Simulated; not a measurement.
# C2H7AlSi: single points with varied inputs

How do the results and run time of C2H7AlSi respond when the settings are drawn wide?

Program: an electronic-structure code, Gaussian basis. Level of theory: the settings change from run to run. These are calculated values, not measurements.

### 1 The relaxed structure

The structure was relaxed beforehand with PBE0-D4 in a triple-zeta def2 set.

SMILES `[CH3][Al]1[CH2][SiH2]1`, 11 atoms, charge 0, spin multiplicity 1.

Atoms are counted from 1 here; the program's logs count them from 0.

Bond lengths: C1–Al2 1.945 Å, C1–H5 1.095 Å, C1–H6 1.094 Å, C1–H7 1.091 Å, Al2–C3 1.950 Å, Al2–Si4 2.330 Å, C3–Si4 1.927 Å, C3–H8 1.099 Å, C3–H9 1.089 Å, Si4–H10 1.490 Å, Si4–H11 1.491 Å. Angles: Al2–C1–H5 109.9°, Al2–C1–H6 110.2°, Al2–C1–H7 112.7°, H5–C1–H6 107.1°, H5–C1–H7 108.3°, H6–C1–H7 108.5°, C1–Al2–C3 142.2°, C1–Al2–Si4 165.2°, C3–Al2–Si4 52.6°, Al2–C3–Si4 73.9°, Al2–C3–H8 108.1°, Al2–C3–H9 131.4°, Si4–C3–H8 110.0°, Si4–C3–H9 120.1°, H8–C3–H9 108.8°, Al2–Si4–C3 53.5°, Al2–Si4–H10 132.9°, Al2–Si4–H11 117.2° and more.

### 2 B3LYP5/6-31G*

This run has atoms shaken by 0.03 Å, density fitting with cc-pVTZ-jkfit.

The input, in.yaml:

```yaml
crystal:
  periodic: [false, false, false]
  atoms:
    - {symbol: C, position_ang: [-1.251865, 1.926532, -0.359077]}
    - {symbol: Al, position_ang: [-0.110093, 0.344948, -0.233354]}
    - {symbol: C, position_ang: [0.207034, -1.093055, 0.994416]}
    - {symbol: Si, position_ang: [1.399032, -1.421527, -0.531512]}
    - {symbol: H, position_ang: [-2.242413, 1.699321, -0.499081]}
    - {symbol: H, position_ang: [-1.166059, 2.584191, 0.508823]}
    - {symbol: H, position_ang: [-0.884700, 2.561835, -1.284390]}
    - {symbol: H, position_ang: [0.803492, -0.690458, 1.873206]}
    - {symbol: H, position_ang: [-0.385155, -1.900125, 1.323704]}
    - {symbol: H, position_ang: [2.811493, -1.495659, -0.333783]}
    - {symbol: H, position_ang: [0.848842, -2.524677, -1.427962]}
basis:
  gaussian: {orbitals: "6-31G*", fitting: {mean_field: cc-pVTZ-jkfit}}
hamiltonian: {xc: {name: B3LYP5}}
```

Command:

```
> dft run in.yaml --threads 2 --pin off --events-out ev --progress --plain --max-ram 4352MiB
```

Standard output:

```text
Functional definition: B3LYP5
  name "B3LYP5"
  cite "Stephens, Devlin, Chabalowski & Frisch, J. Phys. Chem. 98, 11623 (1994) doi:10.1021/j100096a001"
  cite "Becke, Phys. Rev. A 38, 3098 (1988) doi:10.1103/PhysRevA.38.3098"
  cite "Lee, Yang & Parr, Phys. Rev. B 37, 785 (1988) doi:10.1103/PhysRevB.37.785"
  cite "Vosko, Wilk & Nusair, Can. J. Phys. 58, 1200 (1980) doi:10.1139/p80-159"
  parameter a0 = 0.2
  parameter ax = 0.72
  parameter ac = 0.81
  exchange = (1 - a0 - ax)*slater_x + ax*b88_x + a0*exact_x
  correlation = (1 - ac)*vwn5_c + ac*lyp_c
610 factors; integrals over basis functions are off by at most 1.4e-1 eV
mean field evaluation 1: about -16645.6060 eV, gradient 6.7e1 eV
mean field evaluation 2: about -16633.4913 eV, gradient 8.7e1 eV
mean field evaluation 4: about -16656.5814 eV, gradient 5.9e0 eV
mean field evaluation 8: about -16656.6805 eV, gradient 4.4e-2 eV
mean field -16656.68047229 eV, -612.1217170531 hartree, gradient 2.5e-5 eV, S^2 0.000000; 0 other end points of the search recorded, 0 dependent functions left out
reference -16656.68073897 eV, -612.1217268534 hartree; 23, 23 occupied and 59, 59 virtual orbitals, 610 factors
Total energy: -16656.68073897 eV, -612.1217268534 hartree
```

It took 1.3 s on 2 threads of Arm Neoverse V1, shared host.

### 3 B97M-V/def2-mTZVPP

Set apart from the defaults: atoms shaken by 0.08 Å, density fitting with cc-pVTZ-jkfit.

The input, in.yaml:

```yaml
crystal:
  periodic: [false, false, false]
  atoms:
    - {symbol: C, position_ang: [-1.158813, 2.064207, -0.435882]}
    - {symbol: Al, position_ang: [0.010897, 0.335370, -0.262799]}
    - {symbol: C, position_ang: [0.150796, -1.061384, 0.998531]}
    - {symbol: Si, position_ang: [1.241958, -1.154533, -0.650697]}
    - {symbol: H, position_ang: [-2.187089, 1.592603, -0.646708]}
    - {symbol: H, position_ang: [-1.170440, 2.485476, 0.437017]}
    - {symbol: H, position_ang: [-0.807336, 2.476625, -1.251894]}
    - {symbol: H, position_ang: [0.825076, -0.970084, 1.760516]}
    - {symbol: H, position_ang: [-0.474918, -2.081096, 1.399875]}
    - {symbol: H, position_ang: [2.925064, -1.517016, -0.304618]}
    - {symbol: H, position_ang: [0.996417, -2.600666, -1.448406]}
basis:
  gaussian: {orbitals: def2-mTZVPP, fitting: {mean_field: cc-pVTZ-jkfit}}
hamiltonian: {xc: {name: B97M-V}}
output: {forces: true}
```

The command is unchanged.

Standard output:

```text
Functional definition: B97M-V
  name "B97M-V"
  cite "Mardirossian & Head-Gordon, J. Chem. Phys. 142, 074111 (2015) doi:10.1063/1.4907719"
  cite "Becke, J. Chem. Phys. 107, 8554 (1997) doi:10.1063/1.475007"
  cite "Vydrov & Van Voorhis, J. Chem. Phys. 133, 244103 (2010) doi:10.1063/1.3521275"
  # Of w^i u^j: cxij and so on, Table III.
  parameter cx00 = 1.000
  parameter cx01 = 1.308
  parameter cx02 = 1.901
  parameter cx10 = 0.416
  parameter cx11 = 3.070
  parameter css00 = 1.000
  parameter css02 = -1.855
  parameter css10 = -5.668
  parameter css32 = -20.497
  parameter css42 = -20.364
  parameter cos00 = 1.000
  parameter cos01 = 1.573
  parameter cos03 = -6.298
  parameter cos10 = 2.535
  parameter cos32 = -6.427
  parameter b = 6.0
  parameter c = 0.01
  gx(w, u) = cx00 + cx01*u + cx02*u^2 + (cx10 + cx11*u)*w
  gss(w, u) = css00 + css02*u^2 + css10*w + (css32*w^3 + css42*w^4)*u^2
  gos(w, u) = cos00 + cos01*u + cos03*u^3 + cos10*w + cos32*w^3*u^2
  exchange = spin_sum(e_x_unif_s*gx(b97_w, b97_u_x))
  correlation = spin_sum(e_c_pw_mod_same_spin*gss(b97_w, b97_u_same))
      + integral(e_c_pw_mod_opposite_spin*gos(b97_w_opposite, b97_u_opposite)) + vv10(b, c)
610 factors; integrals over basis functions are off by at most 2.8e-1 eV
mean field evaluation 1: about -16640.7771 eV, gradient 7.8e1 eV
mean field evaluation 2: about -16596.7517 eV, gradient 1.2e2 eV
mean field evaluation 4: about -16655.0288 eV, gradient 1.4e1 eV
mean field evaluation 8: about -16655.6022 eV, gradient 3.1e-1 eV
mean field evaluation 16: about -16655.6021 eV, gradient 1.5e-4 eV
mean field -16655.60209624 eV, -612.0820874641 hartree, gradient 4.2e-5 eV, S^2 0.000000; 0 other end points of the search recorded, 0 dependent functions left out
the calculation of the forces begins
reference -16655.60216309 eV, -612.0820899209 hartree; 23, 23 occupied and 99, 99 virtual orbitals, 610 factors
Total energy: -16655.60216309 eV, -612.0820899209 hartree
Atom 0 at    -1.158813     2.064207    -0.435882 Å, force    -1.993563    -7.810277    -1.421907 eV/Å
Atom 1 at     0.010897     0.335370    -0.262799 Å, force    -6.009306     6.965032     1.733944 eV/Å
Atom 2 at     0.150796    -1.061384     0.998531 Å, force    -2.563640    -3.561475    -1.191013 eV/Å
Atom 3 at     1.241958    -1.154533    -0.650697 Å, force     6.536407    -8.910602    -1.003010 eV/Å
Atom 4 at    -2.187089     1.592603    -0.646708 Å, force     1.394072     0.884194     0.273403 eV/Å
Atom 5 at    -1.170440     2.485476     0.437017 Å, force     0.001165     3.020692     4.646515 eV/Å
Atom 6 at    -0.807336     2.476625    -1.251894 Å, force     1.439447     2.951744    -3.712019 eV/Å
Atom 7 at     0.825076    -0.970084     1.760516 Å, force     1.946822     0.717628     2.188752 eV/Å
Atom 8 at    -0.474918    -2.081096     1.399875 Å, force     1.434566     2.985017    -1.652580 eV/Å
Atom 9 at     2.925064    -1.517016    -0.304618 Å, force    -2.169850     0.880699    -0.455203 eV/Å
Atom 10 at     0.996417    -2.600666    -1.448406 Å, force    -0.016120     1.877348     0.593118 eV/Å
Dipole moment:    -0.135235     0.285687    -0.028445 e Å
```

Run time: 9 s. Hardware: 2 threads of Arm Neoverse V1, shared host.

Largest force 11.096 eV/Å, dipole 1.52 D.

### 4 wB97M-V/6-31++G**

The input, in.yaml:

```yaml
crystal:
  periodic: [false, false, false]
  atoms:
    - {symbol: C, position_ang: [-1.209398, 1.974846, -0.397821]}
    - {symbol: Al, position_ang: [-0.119065, 0.374357, -0.215297]}
    - {symbol: C, position_ang: [0.226706, -1.124852, 0.982478]}
    - {symbol: Si, position_ang: [1.363764, -1.391938, -0.550182]}
    - {symbol: H, position_ang: [-2.263332, 1.698599, -0.504377]}
    - {symbol: H, position_ang: [-1.128715, 2.591920, 0.502461]}
    - {symbol: H, position_ang: [-0.925039, 2.581238, -1.259360]}
    - {symbol: H, position_ang: [0.819225, -0.753773, 1.830852]}
    - {symbol: H, position_ang: [-0.417554, -1.931076, 1.330946]}
    - {symbol: H, position_ang: [2.825248, -1.549325, -0.304742]}
    - {symbol: H, position_ang: [0.893458, -2.527194, -1.394258]}
basis:
  gaussian: {orbitals: "6-31++G**"}
hamiltonian: {xc: {name: wB97M-V}}
```

Same command.

Standard output:

```text
Functional definition: wB97M-V
  name "wB97M-V"
  cite "Mardirossian & Head-Gordon, J. Chem. Phys. 144, 214110 (2016) doi:10.1063/1.4952647"
  cite "Becke, J. Chem. Phys. 107, 8554 (1997) doi:10.1063/1.475007"
  cite "Vydrov & Van Voorhis, J. Chem. Phys. 133, 244103 (2010) doi:10.1063/1.3521275"
  # Of w^i u^j: cxij and so on, Table III.
  parameter omega = 0.3/bohr
  parameter cx = 0.15
  parameter cx01 = 1.007
  parameter cx10 = 0.259
  parameter css00 = 0.443
  parameter css04 = -1.437
  parameter css10 = -4.535
  parameter css20 = -3.390
  parameter css43 = 4.278
  parameter cos00 = 1.000
  parameter cos10 = 1.358
  parameter cos20 = 2.924
  parameter cos21 = -8.812
  parameter cos60 = -1.390
  parameter cos61 = 9.142
  parameter b = 6.0
  parameter c = 0.01
  gx(w, u) = 1 - cx + cx01*u + cx10*w
  gss(w, u) = css00 + css04*u^4 + css10*w + css20*w^2 + css43*w^4*u^3
  gos(w, u) = cos00 + cos10*w + (cos20 + cos21*u)*w^2 + (cos60 + cos61*u)*w^6
  exchange = spin_sum(e_x_unif_sr(omega)*gx(b97_w, b97_u_x)) + cx*exact_x_sr(omega) + exact_x_lr(omega)
  correlation = spin_sum(e_c_pw_mod_same_spin*gss(b97_w, b97_u_same))
      + integral(e_c_pw_mod_opposite_spin*gos(b97_w_opposite, b97_u_opposite)) + vv10(b, c)
1280 factors; their error is unknown
342 factors; integrals over basis functions are off by at most 1.8e-5 eV
mean field evaluation 1: about -16649.0083 eV, gradient 6.2e1 eV
mean field evaluation 2: about -16651.2675 eV, gradient 5.2e1 eV
mean field evaluation 4: about -16658.3818 eV, gradient 2.3e0 eV
mean field evaluation 8: about -16658.4032 eV, gradient 4.9e-2 eV
mean field evaluation 16: about -16658.4112 eV, gradient 6.5e-5 eV
mean field -16658.41120894 eV, -612.1853204521 hartree, gradient 6.4e-5 eV, S^2 0.000000; 0 other end points of the search recorded, 0 dependent functions left out
reference -16658.41131018 eV, -612.1853241724 hartree; 23, 23 occupied and 103, 103 virtual orbitals, 1280 factors
Total energy: -16658.41131018 eV, -612.1853241724 hartree
```

Run time: 11 s. Hardware: 2 threads of Arm Neoverse V1, shared host.

### 5 CAM-B3LYP/STO-3G

Set apart from the defaults: charge +1, multiplicity 2, the search for lower states set to light.

in.yaml: that of step 4 with these lines changed.

```diff
@@ -15,3 +15,6 @@
 basis:
-  gaussian: {orbitals: "6-31++G**"}
-hamiltonian: {xc: {name: wB97M-V}}
+  gaussian: {orbitals: STO-3G}
+total_charge: 1
+magnetization: {spin_polarized: true, initial_magnetization: 1}
+hamiltonian: {xc: {name: CAM-B3LYP}}
+scf: {lower_state_search: light}
```

The command is unchanged.

Standard output:

```text
Functional definition: CAM-B3LYP
  name "CAM-B3LYP"
  cite "Yanai, Tew & Handy, Chem. Phys. Lett. 393, 51 (2004) doi:10.1016/j.cplett.2004.06.011"
  cite "Iikura, Tsuneda, Yanai & Hirao, J. Chem. Phys. 115, 3540 (2001) doi:10.1063/1.1383587"
  cite "Becke, Phys. Rev. A 38, 3098 (1988) doi:10.1103/PhysRevA.38.3098"
  cite "Lee, Yang & Parr, Phys. Rev. B 37, 785 (1988) doi:10.1103/PhysRevB.37.785"
  cite "Vosko, Wilk & Nusair, Can. J. Phys. 58, 1200 (1980) doi:10.1139/p80-159"
  parameter alpha = 0.19
  parameter beta = 0.46
  parameter omega = 0.33/bohr
  parameter ac = 0.81
  # Exact exchange under (alpha + beta erf(omega r))/r, Becke's under what is left of 1/r.
  exchange = (1 - alpha - beta)*b88_x + beta*b88_x_sr(omega) + alpha*exact_x + beta*exact_x_lr(omega)
  correlation = (1 - ac)*vwn5_c + ac*lyp_c
420 factors; integrals over basis functions are off by at most 8.4e-5 eV
197 factors; integrals over basis functions are off by at most 3.3e-6 eV
mean field evaluation 1: about -16453.3932 eV, gradient 2.3e1 eV
mean field evaluation 2: about -16454.3572 eV, gradient 2.1e1 eV
mean field evaluation 4: about -16457.0068 eV, gradient 7.9e-1 eV
mean field evaluation 8: about -16456.9456 eV, gradient 2.9e-2 eV
mean field evaluation 16: about -16456.9457 eV, gradient 5.7e-5 eV
mean field -16456.94568164 eV, -604.7815988817 hartree, gradient 5.7e-5 eV, S^2 0.754206; 2 other end points of the search recorded, 0 dependent functions left out
reference -16456.94578850 eV, -604.7816028088 hartree; 23, 22 occupied and 12, 13 virtual orbitals, 420 factors
Total energy: -16456.94578850 eV, -604.7816028088 hartree
```

It took 1.7 s on 2 threads of Arm Neoverse V1, shared host.

⟨S²⟩ 0.754.

### 6 wB97X-V/cc-pVTZ-DK

Options: coordinates scaled by 0.96.

The input, in.yaml:

```yaml
crystal:
  periodic: [false, false, false]
  atoms:
    - {symbol: C, position_ang: [-1.161022, 1.895852, -0.381908]}
    - {symbol: Al, position_ang: [-0.114303, 0.359382, -0.206685]}
    - {symbol: C, position_ang: [0.217638, -1.079858, 0.943179]}
    - {symbol: Si, position_ang: [1.309213, -1.336260, -0.528175]}
    - {symbol: H, position_ang: [-2.172798, 1.630655, -0.484202]}
    - {symbol: H, position_ang: [-1.083566, 2.488244, 0.482362]}
    - {symbol: H, position_ang: [-0.888037, 2.477988, -1.208985]}
    - {symbol: H, position_ang: [0.786456, -0.723622, 1.757618]}
    - {symbol: H, position_ang: [-0.400851, -1.853833, 1.277708]}
    - {symbol: H, position_ang: [2.712238, -1.487352, -0.292552]}
    - {symbol: H, position_ang: [0.857720, -2.426107, -1.338488]}
basis:
  gaussian: {orbitals: cc-pVTZ-DK}
hamiltonian: {xc: {name: wB97X-V}}
output: {forces: true}
```

Launched as before.

Standard output:

```text
Functional definition: wB97X-V
  name "wB97X-V"
  cite "Mardirossian & Head-Gordon, Phys. Chem. Chem. Phys. 16, 9904 (2014) doi:10.1039/C3CP54374A"
  cite "Becke, J. Chem. Phys. 107, 8554 (1997) doi:10.1063/1.475007"
  cite "Vydrov & Van Voorhis, J. Chem. Phys. 133, 244103 (2010) doi:10.1063/1.3521275"
  parameter omega = 0.3/bohr
  parameter cx = 0.167
  parameter cx1 = 0.603
  parameter cx2 = 1.194
  parameter css0 = 0.556
  parameter css1 = -0.257
  parameter cos0 = 1.219
  parameter cos1 = -1.850
  parameter b = 6.0
  parameter c = 0.01
  exchange = spin_sum(e_x_unif_sr(omega)*poly(b97_u_x, 1 - cx, cx1, cx2)) + cx*exact_x_sr(omega) + exact_x_lr(omega)
  correlation = spin_sum(e_c_pw_same_spin*poly(b97_u_same, css0, css1))
      + integral(e_c_pw_opposite_spin*poly(b97_u_opposite, cos0, cos1)) + vv10(b, c)
1319 factors; their error is unknown
340 factors; integrals over basis functions are off by at most 1.2e-5 eV
mean field evaluation 1: about -16681.5991 eV, gradient 5.7e1 eV
mean field evaluation 2: about -16684.3855 eV, gradient 4.2e1 eV
mean field evaluation 4: about -16688.6854 eV, gradient 1.7e0 eV
mean field evaluation 8: about -16688.7024 eV, gradient 9.9e-2 eV
mean field evaluation 16: about -16688.7398 eV, gradient 1.6e-4 eV
mean field -16688.73976900 eV, -613.2998744767 hartree, gradient 7.3e-5 eV, S^2 0.000000; 0 other end points of the search recorded, 0 dependent functions left out
the calculation of the forces begins
reference -16688.73976665 eV, -613.2998743904 hartree; 23, 23 occupied and 203, 203 virtual orbitals, 1319 factors
Total energy: -16688.73976665 eV, -613.2998743904 hartree
Relativity: scalar
Atom 0 at    -1.161022     1.895852    -0.381908 Å, force     0.245741    -0.268201    -0.025572 eV/Å
Atom 1 at    -0.114303     0.359382    -0.206685 Å, force    -0.021343     0.584246    -0.554891 eV/Å
Atom 2 at     0.217638    -1.079858     0.943179 Å, force    -0.438137    -0.200930     0.143594 eV/Å
Atom 3 at     1.309213    -1.336260    -0.528175 Å, force     0.674762     0.067377    -0.792007 eV/Å
Atom 4 at    -2.172798     1.630655    -0.484202 Å, force    -1.619486    -0.387400    -0.157215 eV/Å
Atom 5 at    -1.083566     2.488244     0.482362 Å, force     0.094528     0.963714     1.365282 eV/Å
Atom 6 at    -0.888037     2.477988    -1.208985 Å, force     0.413130     0.965386    -1.327345 eV/Å
Atom 7 at     0.786456    -0.723622     1.757618 Å, force     0.837134     0.564353     1.282680 eV/Å
Atom 8 at    -0.400851    -1.853833     1.277708 Å, force    -0.978650    -1.237606     0.560172 eV/Å
Atom 9 at     2.712238    -1.487352    -0.292552 Å, force     1.178121    -0.122840     0.202493 eV/Å
Atom 10 at     0.857720    -2.426107    -1.338488 Å, force    -0.385800    -0.928098    -0.697193 eV/Å
Dipole moment:    -0.272105     0.322731     0.099089 e Å
```

It took 18 s on 2 threads of Arm Neoverse V1, shared host; peak memory 0.74 GiB.

Largest force 1.692 eV/Å, dipole 2.08 D.

### 7 B2PLYP/def2-TZVPP

This run has relativity set to none, high accuracy.

The input, in.yaml:

```yaml
crystal:
  periodic: [false, false, false]
  atoms:
    - {symbol: C, position_ang: [-1.209398, 1.974846, -0.397821]}
    - {symbol: Al, position_ang: [-0.119065, 0.374357, -0.215297]}
    - {symbol: C, position_ang: [0.226706, -1.124852, 0.982478]}
    - {symbol: Si, position_ang: [1.363764, -1.391938, -0.550182]}
    - {symbol: H, position_ang: [-2.263332, 1.698599, -0.504377]}
    - {symbol: H, position_ang: [-1.128715, 2.591920, 0.502461]}
    - {symbol: H, position_ang: [-0.925039, 2.581238, -1.259360]}
    - {symbol: H, position_ang: [0.819225, -0.753773, 1.830852]}
    - {symbol: H, position_ang: [-0.417554, -1.931076, 1.330946]}
    - {symbol: H, position_ang: [2.825248, -1.549325, -0.304742]}
    - {symbol: H, position_ang: [0.893458, -2.527194, -1.394258]}
basis:
  gaussian: {orbitals: def2-TZVPP}
hamiltonian: {xc: {name: B2PLYP}, pseudopotentials: {relativity: none}}
accuracy: high
output: {forces: true}
```

The command is unchanged.

Standard output:

```text
Functional definition: B2PLYP
  name "B2PLYP"
  cite "Grimme, J. Chem. Phys. 124, 034108 (2006) doi:10.1063/1.2148954"
  cite "Becke, Phys. Rev. A 38, 3098 (1988) doi:10.1103/PhysRevA.38.3098"
  cite "Lee, Yang & Parr, Phys. Rev. B 37, 785 (1988) doi:10.1103/PhysRevB.37.785"
  parameter a = 0.53
  parameter c = 0.27
  exchange = (1 - a)*b88_x + a*exact_x
  correlation = (1 - c)*lyp_c + c*(mp2_os + mp2_ss)
4292 factors; integrals over basis functions are off by at most 3.1e-8 eV
mean field evaluation 1: about -16640.5389 eV, gradient 6.0e1 eV
mean field evaluation 2: about -16640.6575 eV, gradient 6.0e1 eV
mean field evaluation 4: about -16649.0663 eV, gradient 5.2e0 eV
mean field evaluation 8: about -16649.1531 eV, gradient 3.8e-1 eV
mean field evaluation 16: about -16649.1536 eV, gradient 1.8e-4 eV
mean field -16649.15363517 eV, -611.8451108910 hartree, gradient 8.9e-8 eV, S^2 0.000000; 0 other end points of the search recorded, 0 dependent functions left out
12 core orbitals not correlated: weight in the atoms' cores, before any rotation towards them, 1.000 or more for the frozen orbitals, at most 0.000 for the correlated occupied ones
reference -16649.15366641 eV, -611.8451120389 hartree; 11, 11 occupied and 221, 221 virtual orbitals, 4292 factors
second order -18.37595055 eV of doubles, -0.00000000 eV of singles
the calculation of the forces begins
Total energy: -16654.11517306 eV, -612.0274440452 hartree
Atom 0 at    -1.209398     1.974846    -0.397821 Å, force    -0.086231     0.127004    -0.020127 eV/Å
Atom 1 at    -0.119065     0.374357    -0.215297 Å, force    -0.011403     0.031477    -0.005192 eV/Å
Atom 2 at     0.226706    -1.124852     0.982478 Å, force    -0.035220    -0.082285     0.187177 eV/Å
Atom 3 at     1.363764    -1.391938    -0.550182 Å, force     0.180200    -0.180742    -0.131080 eV/Å
Atom 4 at    -2.263332     1.698599    -0.504377 Å, force     0.088021     0.036445     0.006620 eV/Å
Atom 5 at    -1.128715     2.591920     0.502461 Å, force    -0.012502    -0.044637    -0.083976 eV/Å
Atom 6 at    -0.925039     2.581238    -1.259360 Å, force    -0.038515    -0.042649     0.082094 eV/Å
Atom 7 at     0.819225    -0.753773     1.830852 Å, force    -0.052960    -0.028686    -0.060667 eV/Å
Atom 8 at    -0.417554    -1.931076     1.330946 Å, force     0.057476     0.073242    -0.028457 eV/Å
Atom 9 at     2.825248    -1.549325    -0.304742 Å, force    -0.143170     0.008088    -0.028097 eV/Å
Atom 10 at     0.893458    -2.527194    -1.394258 Å, force     0.054304     0.102744     0.081704 eV/Å
Dipole moment:    -0.254444     0.330875     0.061371 e Å
```

Wall time 96 s (2 threads of Arm Neoverse V1, shared host); peak memory 1.6 GiB.

Largest force 0.287 eV/Å, dipole 2.03 D.

### 8 wB97X/aug-cc-pVDZ

Set apart from the defaults: finite nuclei.

in.yaml: that of step 7 with these lines changed.

```diff
@@ -15,5 +15,3 @@
 basis:
-  gaussian: {orbitals: def2-TZVPP}
-hamiltonian: {xc: {name: B2PLYP}, pseudopotentials: {relativity: none}}
-accuracy: high
-output: {forces: true}
+  gaussian: {orbitals: aug-cc-pVDZ, nuclear_model: gaussian}
+hamiltonian: {xc: {name: wB97X}}
```

Same command.

Standard output:

```text
Functional definition: wB97X
  name "wB97X"
  cite "Chai & Head-Gordon, J. Chem. Phys. 128, 084106 (2008) doi:10.1063/1.2834918"
  cite "Becke, J. Chem. Phys. 107, 8554 (1997) doi:10.1063/1.475007"
  parameter omega = 0.3/bohr
  parameter cx = 0.157706
  parameter cx1 = 0.726479
  parameter cx2 = 1.04760
  parameter cx3 = -5.70635
  parameter cx4 = 13.2794
  parameter css1 = -4.33879
  parameter css2 = 18.2308
  parameter css3 = -31.7430
  parameter css4 = 17.2901
  parameter cos1 = 2.37031
  parameter cos2 = -11.3995
  parameter cos3 = 6.58405
  parameter cos4 = -3.78132
  # The coefficients of nought are those of the uniform gas.
  exchange = spin_sum(e_x_unif_sr(omega)*poly(b97_u_x, 1 - cx, cx1, cx2, cx3, cx4)) + cx*exact_x_sr(omega)
      + exact_x_lr(omega)
  correlation = spin_sum(e_c_pw_same_spin*poly(b97_u_same, 1, css1, css2, css3, css4))
      + integral(e_c_pw_opposite_spin*poly(b97_u_opposite, 1, cos1, cos2, cos3, cos4))
1582 factors; their error is unknown
742 factors; integrals over basis functions are off by at most 4.2e-6 eV
mean field evaluation 1: about -16652.0542 eV, gradient 5.8e1 eV
mean field evaluation 2: about -16654.7950 eV, gradient 4.6e1 eV
mean field evaluation 4: about -16660.5576 eV, gradient 2.0e0 eV
mean field evaluation 8: about -16660.5697 eV, gradient 4.1e-2 eV
mean field evaluation 16: about -16660.6032 eV, gradient 5.2e-5 eV
mean field -16660.60320153 eV, -612.2658746939 hartree, gradient 1.6e-5 eV, S^2 0.000000; 0 other end points of the search recorded, 0 dependent functions left out
reference -16660.60312062 eV, -612.2658717204 hartree; 23, 23 occupied and 140, 140 virtual orbitals, 1582 factors
Total energy: -16660.60312062 eV, -612.2658717204 hartree
```

Wall time 12 s (2 threads of Arm Neoverse V1, shared host).

(Continued in part 2 of 2.)
